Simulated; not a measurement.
# Ti2Cd: response to strain, displacements and fields, part 2 of 2

Aim: for Ti2Cd, compute the phonons at Γ and, if it has a gap, its response to an electric field, read the electric field gradients at the nuclei and compute the elastic constants.

DFT PBEsol, scalar-relativistic, plane waves, PAW. Earlier steps stand in the parts before.

## (4) Elastic constants, atoms relaxed

File input.yaml:

```yaml
crystal:
  lattice:
    - [-1.4142491972, 1.4142491972, 6.6075639653]
    - [1.4142491972, -1.4142491972, 6.6075639653]
    - [1.4142491972, 1.4142491972, -6.6075639653]
  atoms:
    - { symbol: Ti, position: [0.3243730042, 0.3243730042, 0.0] }
    - { symbol: Ti, position: [0.6756269958, 0.6756269958, 0.0] }
    - { symbol: Cd, position: [0.0, 0.0, 0.0] }
basis:
  ecutwfc: 420
kpoints:
  mp_grid: { grid: [20, 20, 20] }
hamiltonian:
  xc: pbesol
scf:
  occupations: { method: fermi_dirac, width: 0.15 }
output:
  forces: true
  stress: true
  eigenvalues: true
elastic:
  mode: relaxed_ion
  amplitude: 0.005
  stencil: two_point
```

Run with:

```sh
$ dft run input.yaml --threads 1 --pin off --max-ram 3072MiB --backend cpu --events-out ev --progress --plain --runs-dir out
```

Log:

```text
Warning: RAYON_NUM_THREADS=1 ignored (pool sized by the plan → 1); use --threads N
band count auto-derived: 29 (N_el = 44.0; filled up to band 22; 27 by the electrons, moments and atoms)
Engine: dft, aarch64-unknown-linux-gnu
Pseudopotentials: kind: paw
Pseudopotential: Ti, paw, valence charge 12, recommended cutoff 420 eV (normal), Ti.paw
Pseudopotential: Cd, paw, valence charge 20, recommended cutoff 420 eV (normal), Cd.paw
Functional definition: PBEsol
  exchange = pbesol_x
  correlation = pbesol_c
Crystal: 3 atoms, lattice volume = 52.863 Å³
Basis set: ecut = 420 eV, 1043 PW (Γ), exchange–correlation on 96×96×96 points (8 copies of the dense FFT grid, shifted against one another)
Bands: 29, of which v1, the nominal top of the filled ones, is band 22 counted from 1 (21 counted from 0)
Symmetry: 16 space group operations
Space group: I4/mmm (ITA 139), of the structure as read, at distance tolerance 3.8e-5 Å
k-points: 641 of 8000
Non-local potential: Ti, projectors of the file, l = 0: 3, l = 1: 2, l = 2: 3, l = 3: 1
Non-local potential: Cd, projectors of the file, l = 0: 3, l = 1: 2, l = 2: 2, l = 3: 1
PAW form: soft (Blöchl's): semilocal exchange-correlation on the pseudo side does not see the compensation charge
PAW frozen core: Ti, regenerated for the run's functional, and the local potential with it (the file was generated under x = pbe(κ = 0.804, μ = 0.2195149727645171), c = pbe(β = 0.06672455060314922))
PAW frozen core: Cd, regenerated for the run's functional, and the local potential with it (the file was generated under x = pbe(κ = 0.804, μ = 0.2195149727645171), c = pbe(β = 0.06672455060314922))
PAW one-centre angular grid: Ti, 590 points (default); XC on 64 Gauss nodes
PAW one-centre angular grid: Cd, 590 points (default); XC on 64 Gauss nodes
Initial density: superposition of atomic densities (neutral atoms: chi_scale 0, normalization atom), corrected by the library's trained network
Initial wavefunctions: pseudopotential atomic-orbital guess
Functional: x = pbesol(κ = 0.804, μ = 0.12345679012345678), c = pbesol(β = 0.046)
SCF iter   1: F=—  HF=-13132.250372 eV  |F-HF|=—  |Δ(HF+E_count)|=         —  Δρ=7.23e-3  dr2=2.87e-2  ethr=1.77e-3  ⟨swp⟩=4.2  Hψ=60382  notcnv=0
preconditioner: auto → Kerker (q_TF=auto, 2.646 Å⁻¹)  [metal: Δε(μ)=0.003 eV  Ē_g=7.264 eV  σ=0.150 eV  W_gap=0.00  n_scr=20 (ndim 8)  ℏωp=22.8 eV  f_vac=0.000  D(μ)=2.28/eV (n_scr^D=20)]
SCF iter   2: F=—  HF=-13132.245096 eV  |F-HF|=—  |Δ(HF+E_count)|=   5.28e-3  Δρ=3.01e-3  dr2=7.63e-3  ethr=6.52e-5  ⟨swp⟩=2.3  Hψ=29382  notcnv=0
SCF iter   3: F=—  HF=-13132.243967 eV  |F-HF|=—  |Δ(HF+E_count)|=   1.13e-3  Δρ=8.96e-4  dr2=1.44e-3  ethr=1.73e-5  ⟨swp⟩=2.4  Hψ=24373  notcnv=0
SCF iter   4: F=—  HF=-13132.243736 eV  |F-HF|=—  |Δ(HF+E_count)|=   2.31e-4  Δρ=1.94e-4  dr2=4.79e-5  ethr=3.26e-6  ⟨swp⟩=2.0  Hψ=21629  notcnv=0
SCF iter   5: F=—  HF=-13132.243712 eV  |F-HF|=—  |Δ(HF+E_count)|=   2.41e-5  Δρ=7.10e-5  dr2=3.77e-6  ethr=1.09e-7  ⟨swp⟩=2.0  Hψ=24891  notcnv=0
SCF iter   6: F=—  HF=-13132.243730 eV  |F-HF|=—  |Δ(HF+E_count)|=   1.74e-5  Δρ=1.69e-5  dr2=1.59e-7  ethr=8.57e-9  ⟨swp⟩=2.0  Hψ=21879  notcnv=0
SCF iter   7: F=—  HF=-13132.243729 eV  |F-HF|=—  |Δ(HF+E_count)|=   2.98e-8  Δρ=2.62e-6  dr2=4.04e-9  ethr=3.62e-10  ⟨swp⟩=2.5  Hψ=29097  notcnv=0
SCF iter   8: F=—  HF=-13132.243729 eV  |F-HF|=—  |Δ(HF+E_count)|=  4.97e-10  Δρ=5.80e-7  dr2=1.46e-10  ethr=9.18e-12  ⟨swp⟩=2.0  Hψ=25038  notcnv=0
SCF iter   9: F=—  HF=-13132.243729 eV  |F-HF|=—  |Δ(HF+E_count)|=  2.18e-11  Δρ=2.12e-7  dr2=1.63e-11  ethr=3.32e-13 (applied; sched 1.00e-12)  ⟨swp⟩=2.0  Hψ=28921  notcnv=0
SCF iter  10: F=—  HF=-13132.243729 eV  |F-HF|=—  |Δ(HF+E_count)|=  5.46e-12  Δρ=4.50e-8  dr2=9.47e-13  ethr=3.70e-14 (applied; sched 1.00e-12)  ⟨swp⟩=2.0  Hψ=28457  notcnv=0
SCF iter  11: F=-13132.243729 eV  HF=-13132.243729 eV  |F-HF|=3.64e-12  |Δ(HF+E_count)|=    0.00e0  Δρ=9.86e-9  dr2=5.76e-14  ethr=1.00e-12  ⟨swp⟩=4.0  Hψ=54324  notcnv=0
SCF 1 converged in 11 iterations: F = -13132.243729 eV  dr2 = 5.76e-14
relax step   1: F+E_penalty+E_count = -13132.24372948 eV  Δ(F+E_penalty+E_count) = +0.000e0 eV  max|allowed force component| = 4.615e-4 eV/Å  Δτ_max = 0.0000 Å  (11 SCF iters, accepted)
Initial density: handed on by an earlier stage of this run
Initial wavefunctions: pseudopotential atomic-orbital guess (no wavefunctions were taken with the density)
iter 1 solved again at ethr=6.28e-7 eV; its pass at ethr=3.10e-3 eV (dr2=2.77e-4 eV) is discarded
SCF iter   1: F=—  HF=-13132.243769 eV  |F-HF|=—  |Δ(HF+E_count)|=         —  Δρ=3.88e-4  dr2=2.69e-4  ethr=6.28e-7  ⟨swp⟩=2.4  Hψ=98039  notcnv=0
preconditioner: auto → Kerker (q_TF=auto, 2.646 Å⁻¹)  [metal: Δε(μ)=0.002 eV  Ē_g=7.343 eV  σ=0.150 eV  W_gap=0.00  n_scr=20 (ndim 8)  ℏωp=22.8 eV  f_vac=0.000  D(μ)=2.29/eV (n_scr^D=20)]
SCF iter   2: F=—  HF=-13132.243745 eV  |F-HF|=—  |Δ(HF+E_count)|=   2.40e-5  Δρ=1.89e-4  dr2=9.99e-5  ethr=6.11e-7  ⟨swp⟩=1.0  Hψ=18589  notcnv=0
SCF iter   3: F=—  HF=-13132.243712 eV  |F-HF|=—  |Δ(HF+E_count)|=   3.35e-5  Δρ=3.05e-5  dr2=4.33e-6  ethr=2.27e-7  ⟨swp⟩=2.0  Hψ=21116  notcnv=0
SCF iter   4: F=—  HF=-13132.243730 eV  |F-HF|=—  |Δ(HF+E_count)|=   1.80e-5  Δρ=1.13e-5  dr2=1.42e-7  ethr=9.84e-9  ⟨swp⟩=2.0  Hψ=21189  notcnv=0
SCF iter   5: F=—  HF=-13132.243729 eV  |F-HF|=—  |Δ(HF+E_count)|=   3.64e-8  Δρ=4.38e-6  dr2=1.51e-8  ethr=3.22e-10  ⟨swp⟩=2.1  Hψ=26102  notcnv=0
SCF iter   6: F=—  HF=-13132.243729 eV  |F-HF|=—  |Δ(HF+E_count)|=   4.00e-9  Δρ=1.41e-6  dr2=1.51e-9  ethr=3.43e-11  ⟨swp⟩=2.0  Hψ=30831  notcnv=0
SCF iter   7: F=—  HF=-13132.243729 eV  |F-HF|=—  |Δ(HF+E_count)|=  4.95e-10  Δρ=2.49e-7  dr2=3.54e-11  ethr=3.42e-12  ⟨swp⟩=2.0  Hψ=24801  notcnv=0
SCF iter   8: F=—  HF=-13132.243729 eV  |F-HF|=—  |Δ(HF+E_count)|=  3.64e-12  Δρ=5.64e-8  dr2=1.37e-12  ethr=8.04e-14 (applied; sched 1.00e-12)  ⟨swp⟩=2.0  Hψ=25034  notcnv=0
SCF iter   9: F=-13132.243729 eV  HF=-13132.243729 eV  |F-HF|=5.46e-12  |Δ(HF+E_count)|=  1.82e-12  Δρ=1.16e-8  dr2=6.93e-14  ethr=1.00e-12  ⟨swp⟩=4.0  Hψ=56872  notcnv=0
SCF 2 converged in 9 iterations: F = -13132.243729 eV  dr2 = 6.93e-14
relax step   2: F+E_penalty+E_count = -13132.24372949 eV  Δ(F+E_penalty+E_count) = -4.457e-10 eV  max|allowed force component| = 4.555e-4 eV/Å  Δτ_max = 0.0001 Å  (9 SCF iters, accepted)
Initial wavefunctions: those handed on with the density
iter 1 solved again at ethr=9.43e-11 eV; its pass at ethr=3.10e-3 eV (dr2=4.15e-8 eV) is discarded
SCF iter   1: F=—  HF=-13132.243738 eV  |F-HF|=—  |Δ(HF+E_count)|=         —  Δρ=4.91e-6  dr2=5.23e-8  ethr=9.43e-11  ⟨swp⟩=2.1  Hψ=75269  notcnv=0
preconditioner: auto → Kerker (q_TF=auto, 2.646 Å⁻¹)  [metal: Δε(μ)=0.002 eV  Ē_g=7.338 eV  σ=0.150 eV  W_gap=0.00  n_scr=20 (ndim 8)  ℏωp=22.8 eV  f_vac=0.000  D(μ)=2.29/eV (n_scr^D=20)]
SCF iter   2: F=—  HF=-13132.243730 eV  |F-HF|=—  |Δ(HF+E_count)|=   8.59e-6  Δρ=2.89e-6  dr2=2.39e-8  ethr=9.43e-11  ⟨swp⟩=1.0  Hψ=18589  notcnv=0
SCF iter   3: F=—  HF=-13132.243730 eV  |F-HF|=—  |Δ(HF+E_count)|=   4.13e-9  Δρ=4.01e-7  dr2=3.13e-10  ethr=5.42e-11  ⟨swp⟩=2.0  Hψ=21188  notcnv=0
SCF iter   4: F=—  HF=-13132.243730 eV  |F-HF|=—  |Δ(HF+E_count)|=  5.09e-11  Δρ=1.85e-7  dr2=1.90e-11  ethr=7.12e-13 (applied; sched 1.00e-12)  ⟨swp⟩=2.0  Hψ=21312  notcnv=0
SCF iter   5: F=—  HF=-13132.243730 eV  |F-HF|=—  |Δ(HF+E_count)|=    0.00e0  Δρ=5.41e-8  dr2=1.80e-12  ethr=4.32e-14 (applied; sched 1.00e-12)  ⟨swp⟩=2.0  Hψ=24791  notcnv=0
SCF iter   6: F=—  HF=-13132.243730 eV  |F-HF|=—  |Δ(HF+E_count)|=  3.64e-12  Δρ=1.59e-8  dr2=3.18e-13  ethr=4.08e-15 (applied; sched 1.00e-12)  ⟨swp⟩=2.0  Hψ=30631  notcnv=0
iter 7 did not close the SCF: its close was put off for the readings that it lacked (scf_convergence_deferred on its scf_iter line)
SCF iter   7: F=-13132.243730 eV  HF=-13132.243730 eV  |F-HF|=3.64e-12  |Δ(HF+E_count)|=  7.28e-12  Δρ=4.83e-9  dr2=1.19e-14  ethr=7.24e-16 (applied; sched 1.00e-12)  ⟨swp⟩=2.0  Hψ=22818  notcnv=0
iter 8 did not close the SCF: its close was put off for the readings that it lacked (scf_convergence_deferred on its scf_iter line)
SCF iter   8: F=-13132.243730 eV  HF=-13132.243730 eV  |F-HF|=0.00e0  |Δ(HF+E_count)|=    0.00e0  Δρ=1.64e-9  dr2=1.36e-15  ethr=2.27e-16 (applied; sched 1.00e-12)  ⟨swp⟩=1.0  Hψ=18589  notcnv=0
iter 9 did not close the SCF: its close was put off for the readings that it lacked (scf_convergence_deferred on its scf_iter line)
SCF iter   9: F=-13132.243730 eV  HF=-13132.243730 eV  |F-HF|=3.64e-12  |Δ(HF+E_count)|=  5.46e-12  Δρ=4.70e-10  dr2=9.21e-17  ethr=2.27e-16 (applied; sched 1.00e-12)  ⟨swp⟩=1.0  Hψ=18589  notcnv=0
iter 10 did not close the SCF: its close was put off for the readings that it lacked (scf_convergence_deferred on its scf_iter line)
SCF iter  10: F=-13132.243730 eV  HF=-13132.243730 eV  |F-HF|=1.82e-12  |Δ(HF+E_count)|=  5.46e-12  Δρ=9.23e-11  dr2=3.61e-18  ethr=2.27e-16 (applied; sched 1.00e-12)  ⟨swp⟩=1.0  Hψ=18589  notcnv=0
SCF iter  11: F=-13132.243730 eV  HF=-13132.243730 eV  |F-HF|=1.82e-12  |Δ(HF+E_count)|=  3.64e-12  Δρ=2.49e-11  dr2=2.36e-19  ethr=1.00e-12  ⟨swp⟩=1.0  Hψ=39742  notcnv=0
SCF 3 converged in 11 iterations: F = -13132.243730 eV  dr2 = 2.36e-19
relax step   3: F+E_penalty+E_count = -13132.24372950 eV  Δ(F+E_penalty+E_count) = -1.661e-8 eV  max|allowed force component| = 3.939e-8 eV/Å  Δτ_max = 0.0000 Å  (11 SCF iters, accepted)
[... 36 lines left out ...]
relax step   1: F+E_penalty+E_count = -13132.24289190 eV  Δ(F+E_penalty+E_count) = +0.000e0 eV  max|allowed force component| = 9.806e-3 eV/Å  Δτ_max = 0.0000 Å  (12 SCF iters, accepted)
[... 12 lines left out ...]
relax step   2: F+E_penalty+E_count = -13132.24289949 eV  Δ(F+E_penalty+E_count) = -7.592e-6 eV  max|allowed force component| = 1.310e-4 eV/Å  Δτ_max = 0.0008 Å  (9 SCF iters, accepted)
[... 16 lines left out ...]
relax step   3: F+E_penalty+E_count = -13132.24289949 eV  Δ(F+E_penalty+E_count) = -1.359e-9 eV  max|allowed force component| = 2.509e-7 eV/Å  Δτ_max = 0.0000 Å  (10 SCF iters, accepted)
[... 35 lines left out ...]
relax step   1: F+E_penalty+E_count = -13132.24289438 eV  Δ(F+E_penalty+E_count) = +0.000e0 eV  max|allowed force component| = 9.050e-3 eV/Å  Δτ_max = 0.0000 Å  (12 SCF iters, accepted)
[... 12 lines left out ...]
relax step   2: F+E_penalty+E_count = -13132.24290103 eV  Δ(F+E_penalty+E_count) = -6.645e-6 eV  max|allowed force component| = 2.228e-4 eV/Å  Δτ_max = 0.0007 Å  (9 SCF iters, accepted)
SCF iter   1: F=—  HF=-13132.242910 eV  |F-HF|=—  |Δ(HF+E_count)|=         —  Δρ=2.39e-6  dr2=1.19e-8  ethr=2.98e-10  ⟨swp⟩=4.5  Hψ=130501  notcnv=0
preconditioner: auto → Kerker (q_TF=auto, 2.644 Å⁻¹)  [metal: Δε(μ)=0.001 eV  Ē_g=7.315 eV  σ=0.150 eV  W_gap=0.00  n_scr=20 (ndim 8)  ℏωp=22.8 eV  f_vac=0.000  D(μ)=2.31/eV (n_scr^D=20)]
SCF iter   2: F=—  HF=-13132.242901 eV  |F-HF|=—  |Δ(HF+E_count)|=   9.42e-6  Δρ=1.46e-6  dr2=6.07e-9  ethr=2.72e-11  ⟨swp⟩=1.5  Hψ=45027  notcnv=0
SCF iter   3: F=—  HF=-13132.242901 eV  |F-HF|=—  |Δ(HF+E_count)|=   1.03e-9  Δρ=2.93e-7  dr2=2.30e-11  ethr=1.38e-11  ⟨swp⟩=2.0  Hψ=38712  notcnv=0
SCF iter   4: F=—  HF=-13132.242901 eV  |F-HF|=—  |Δ(HF+E_count)|=  1.82e-12  Δρ=1.20e-7  dr2=5.85e-12  ethr=5.22e-14 (applied; sched 1.00e-12)  ⟨swp⟩=2.6  Hψ=49128  notcnv=0
SCF iter   5: F=—  HF=-13132.242901 eV  |F-HF|=—  |Δ(HF+E_count)|=  1.82e-12  Δρ=2.61e-8  dr2=5.47e-13  ethr=1.33e-14 (applied; sched 1.00e-12)  ⟨swp⟩=2.0  Hψ=44221  notcnv=0
iter 6 did not close the SCF: its close was put off for the readings that it lacked (scf_convergence_deferred on its scf_iter line)
SCF iter   6: F=-13132.242901 eV  HF=-13132.242901 eV  |F-HF|=1.82e-12  |Δ(HF+E_count)|=    0.00e0  Δρ=8.22e-9  dr2=8.11e-14  ethr=1.24e-15 (applied; sched 1.00e-12)  ⟨swp⟩=2.0  Hψ=55015  notcnv=0
iter 7 did not close the SCF: its close was put off for the readings that it lacked (scf_convergence_deferred on its scf_iter line)
SCF iter   7: F=-13132.242901 eV  HF=-13132.242901 eV  |F-HF|=1.82e-12  |Δ(HF+E_count)|=  3.64e-12  Δρ=2.33e-9  dr2=3.91e-15  ethr=2.27e-16 (applied; sched 1.00e-12)  ⟨swp⟩=2.0  Hψ=40150  notcnv=0
iter 8 did not close the SCF: its close was put off for the readings that it lacked (scf_convergence_deferred on its scf_iter line)
SCF iter   8: F=-13132.242901 eV  HF=-13132.242901 eV  |F-HF|=0.00e0  |Δ(HF+E_count)|=    0.00e0  Δρ=8.42e-10  dr2=4.32e-16  ethr=2.27e-16 (applied; sched 1.00e-12)  ⟨swp⟩=1.0  Hψ=33814  notcnv=0
iter 9 did not close the SCF: its close was put off for the readings that it lacked (scf_convergence_deferred on its scf_iter line)
SCF iter   9: F=-13132.242901 eV  HF=-13132.242901 eV  |F-HF|=1.82e-12  |Δ(HF+E_count)|=  1.82e-12  Δρ=2.60e-10  dr2=3.15e-17  ethr=2.27e-16 (applied; sched 1.00e-12)  ⟨swp⟩=1.0  Hψ=33814  notcnv=0
SCF iter  10: F=-13132.242901 eV  HF=-13132.242901 eV  |F-HF|=3.64e-12  |Δ(HF+E_count)|=  1.82e-12  Δρ=4.00e-11  dr2=7.40e-19  ethr=1.00e-12  ⟨swp⟩=1.0  Hψ=72292  notcnv=0
SCF 11 converged in 10 iterations: F = -13132.242901 eV  dr2 = 7.40e-19
relax step   3: F+E_penalty+E_count = -13132.24290103 eV  Δ(F+E_penalty+E_count) = -4.020e-9 eV  max|allowed force component| = 3.650e-7 eV/Å  Δτ_max = 0.0000 Å  (10 SCF iters, accepted)
iter 1 solved again at ethr=1.00e-12 eV; its pass at ethr=3.10e-3 eV (dr2=2.97e-11 eV) is discarded
SCF iter   1: F=—  HF=-13132.242910 eV  |F-HF|=—  |Δ(HF+E_count)|=         —  Δρ=3.32e-7  dr2=2.87e-11  ethr=1.00e-12  ⟨swp⟩=2.9  Hψ=144951  notcnv=0
SCF iter   2: F=—  HF=-13132.242901 eV  |F-HF|=—  |Δ(HF+E_count)|=   9.42e-6  Δρ=1.45e-7  dr2=3.59e-12  ethr=6.53e-14 (applied; sched 1.00e-12)  ⟨swp⟩=3.0  Hψ=76193  notcnv=0
SCF iter   3: F=—  HF=-13132.242901 eV  |F-HF|=—  |Δ(HF+E_count)|=    0.00e0  Δρ=9.92e-8  dr2=1.88e-12  ethr=8.16e-15 (applied; sched 1.00e-12)  ⟨swp⟩=1.0  Hψ=33814  notcnv=0
SCF iter   4: F=—  HF=-13132.242901 eV  |F-HF|=—  |Δ(HF+E_count)|=  3.64e-12  Δρ=5.23e-8  dr2=6.84e-13  ethr=4.28e-15 (applied; sched 1.00e-12)  ⟨swp⟩=1.0  Hψ=33814  notcnv=0
SCF iter   5: F=—  HF=-13132.242901 eV  |F-HF|=—  |Δ(HF+E_count)|=  1.82e-12  Δρ=4.05e-8  dr2=4.27e-13  ethr=1.55e-15 (applied; sched 1.00e-12)  ⟨swp⟩=1.0  Hψ=33814  notcnv=0
SCF iter   6: F=—  HF=-13132.242901 eV  |F-HF|=—  |Δ(HF+E_count)|=  1.82e-12  Δρ=3.44e-8  dr2=3.10e-13  ethr=9.70e-16 (applied; sched 1.00e-12)  ⟨swp⟩=1.0  Hψ=33814  notcnv=0
SCF iter   7: F=—  HF=-13132.242901 eV  |F-HF|=—  |Δ(HF+E_count)|=  1.82e-12  Δρ=2.58e-8  dr2=1.74e-13  ethr=7.05e-16 (applied; sched 1.00e-12)  ⟨swp⟩=1.0  Hψ=33814  notcnv=0
iter 8 did not close the SCF: its close was put off for the readings that it lacked (scf_convergence_deferred on its scf_iter line)
SCF iter   8: F=-13132.242901 eV  HF=-13132.242901 eV  |F-HF|=7.28e-12  |Δ(HF+E_count)|=  1.82e-12  Δρ=1.63e-8  dr2=6.97e-14  ethr=3.95e-16 (applied; sched 1.00e-12)  ⟨swp⟩=1.0  Hψ=33814  notcnv=0
iter 9 did not close the SCF: its close was put off for the readings that it lacked (scf_convergence_deferred on its scf_iter line)
SCF iter   9: F=-13132.242901 eV  HF=-13132.242901 eV  |F-HF|=3.64e-12  |Δ(HF+E_count)|=  3.64e-12  Δρ=8.87e-9  dr2=2.06e-14  ethr=2.27e-16 (applied; sched 1.00e-12)  ⟨swp⟩=1.0  Hψ=33814  notcnv=0
iter 10 did not close the SCF: its close was put off for the readings that it lacked (scf_convergence_deferred on its scf_iter line)
SCF iter  10: F=-13132.242901 eV  HF=-13132.242901 eV  |F-HF|=0.00e0  |Δ(HF+E_count)|=    0.00e0  Δρ=4.54e-11  dr2=2.28e-18  ethr=2.27e-16 (applied; sched 1.00e-12)  ⟨swp⟩=1.0  Hψ=33814  notcnv=0
iter 11 did not close the SCF: its close was put off for the readings that it lacked (scf_convergence_deferred on its scf_iter line)
SCF iter  11: F=-13132.242901 eV  HF=-13132.242901 eV  |F-HF|=3.64e-12  |Δ(HF+E_count)|=    0.00e0  Δρ=2.79e-11  dr2=1.62e-18  ethr=2.27e-16 (applied; sched 1.00e-12)  ⟨swp⟩=1.0  Hψ=33814  notcnv=0
SCF iter  12: F=-13132.242901 eV  HF=-13132.242901 eV  |F-HF|=1.82e-12  |Δ(HF+E_count)|=  3.64e-12  Δρ=1.13e-11  dr2=7.12e-20  ethr=1.00e-12  ⟨swp⟩=1.0  Hψ=72292  notcnv=0
SCF 12 converged in 12 iterations: F = -13132.242901 eV  dr2 = 7.12e-20
Basis set: ecut = 420 eV, 1025 PW (Γ), exchange–correlation on 96×96×96 points (8 copies of the dense FFT grid, shifted against one another)
iter 1 solved again at ethr=1.99e-4 eV; its pass at ethr=3.10e-3 eV (dr2=8.77e-2 eV) is discarded
SCF iter   1: F=—  HF=-13132.275852 eV  |F-HF|=—  |Δ(HF+E_count)|=         —  Δρ=1.67e-2  dr2=8.76e-2  ethr=1.99e-4  ⟨swp⟩=1.0  Hψ=84046  notcnv=0
preconditioner: auto → Kerker (q_TF=auto, 2.648 Å⁻¹)  [metal: Δε(μ)=0.002 eV  Ē_g=7.290 eV  σ=0.150 eV  W_gap=0.00  n_scr=20 (ndim 8)  ℏωp=22.9 eV  f_vac=0.000  D(μ)=2.17/eV (n_scr^D=20)]
SCF iter   2: F=—  HF=-13132.247170 eV  |F-HF|=—  |Δ(HF+E_count)|=   2.87e-2  Δρ=6.13e-3  dr2=1.21e-2  ethr=1.99e-4  ⟨swp⟩=2.1  Hψ=28168  notcnv=0
SCF iter   3: F=—  HF=-13132.243229 eV  |F-HF|=—  |Δ(HF+E_count)|=   3.94e-3  Δρ=1.23e-3  dr2=7.98e-4  ethr=2.75e-5  ⟨swp⟩=2.3  Hψ=33741  notcnv=0
SCF iter   4: F=—  HF=-13132.243074 eV  |F-HF|=—  |Δ(HF+E_count)|=   1.55e-4  Δρ=2.90e-4  dr2=8.27e-5  ethr=1.81e-6  ⟨swp⟩=2.2  Hψ=27655  notcnv=0
SCF iter   5: F=—  HF=-13132.243035 eV  |F-HF|=—  |Δ(HF+E_count)|=   3.87e-5  Δρ=8.95e-5  dr2=1.08e-5  ethr=1.88e-7  ⟨swp⟩=2.0  Hψ=23903  notcnv=0
SCF iter   6: F=—  HF=-13132.243038 eV  |F-HF|=—  |Δ(HF+E_count)|=   2.18e-6  Δρ=2.49e-5  dr2=4.45e-7  ethr=2.44e-8  ⟨swp⟩=2.0  Hψ=21961  notcnv=0
SCF iter   7: F=—  HF=-13132.243063 eV  |F-HF|=—  |Δ(HF+E_count)|=   2.58e-5  Δρ=5.35e-6  dr2=2.10e-8  ethr=1.01e-9  ⟨swp⟩=2.0  Hψ=24857  notcnv=0
SCF iter   8: F=—  HF=-13132.243063 eV  |F-HF|=—  |Δ(HF+E_count)|=   2.58e-9  Δρ=1.48e-6  dr2=1.61e-9  ethr=4.76e-11  ⟨swp⟩=2.1  Hψ=22240  notcnv=0
Step cancelled. What follows is not a result of the run: it is the report of the last solve that finished, which converged after 12 SCF iterations.
Free energy (F): -13132.242901 eV
Harris-Foulkes:  -13132.242901 eV  (|F-HF|=1.82e-12)
Internal energy: -13132.062428 eV  (E = F + TS)
E sigma→0 (E₀):  -13132.152665 eV
Entropy (-TS):   -0.180473 eV (-60.158 meV/atom)
Fermi energy:    14.563029 eV
--- Per-component energies (eV) ---
  E_band       = -672.813390
  E_kinetic    = 1050.338373
  E_local      = -4639.853595  (includes V_loc(G=0)·N_el)
  E_nonlocal   = 53.200807
  E_hartree    = 2102.936822
  E_xc         = -370.550741
  E_vxc        = -466.330993  (∫ρ·V_xc dr)
  E_paw        = -6056.058082  (= ΣΔE_a)
  E_vpaw       = -876.041877  (= ΣTr[D̂ρ^β])
  E_aug_tail   = 0.000251  (compensation charges beyond the density's cutoff)
  E_ewald      = -5272.696992
  E_core_change = 0.620728  (= ΣΔE_core)
  E_smearing   = -0.180473  (= −TS)
  E_closure    = -0.000000  (closes the sum)
  Σ components = -13132.242901   (vs F -13132.242901, Δ=0.00e0)
--- Forces (eV/Å), atoms counted from 1 ---
  atom   1  Ti     0.00000000     0.00000000     0.00000037
  atom   2  Ti     0.00000000     0.00000000    -0.00000037
  atom   3  Cd     0.00000000     0.00000000     0.00000000
  max |Σ_I F_I| component: 1.06e-22 eV/Å
--- Stress (GPa, compression-positive) ---
       -0.992416       0.000000       0.000000
        0.000000      -0.155829       0.000000
        0.000000       0.000000      -0.403559
  P = ⅓ Tr σ = -0.5173 GPa (-5.173 kbar)
End of that report.
Error: SIGTERM received: cancelled by the caller after 8 completed SCF iterations
```

It took 19 min on 1 thread of Arm Neoverse V2, shared host.

The run hit its time limit, so its numbers aren't used.

## (5) Outcome

This closing draws on all 2 parts.

```
             quantity                  value
largest V_zz, in size  9.51 ×10²¹ V/m² at Cd
```

In words: 2 runs did not end normally (timeout), so the aim is met only in part. Cd3 feels the strongest gradient, -9.51 ×10²¹ V/m². η is zero at all sites: each lies on an axis of threefold or higher symmetry, or has no gradient. Spin-orbit coupling is left out, which matters for gradients at heavy nuclei. In a metal such response values depend on mesh and smearing, which were not converged here.
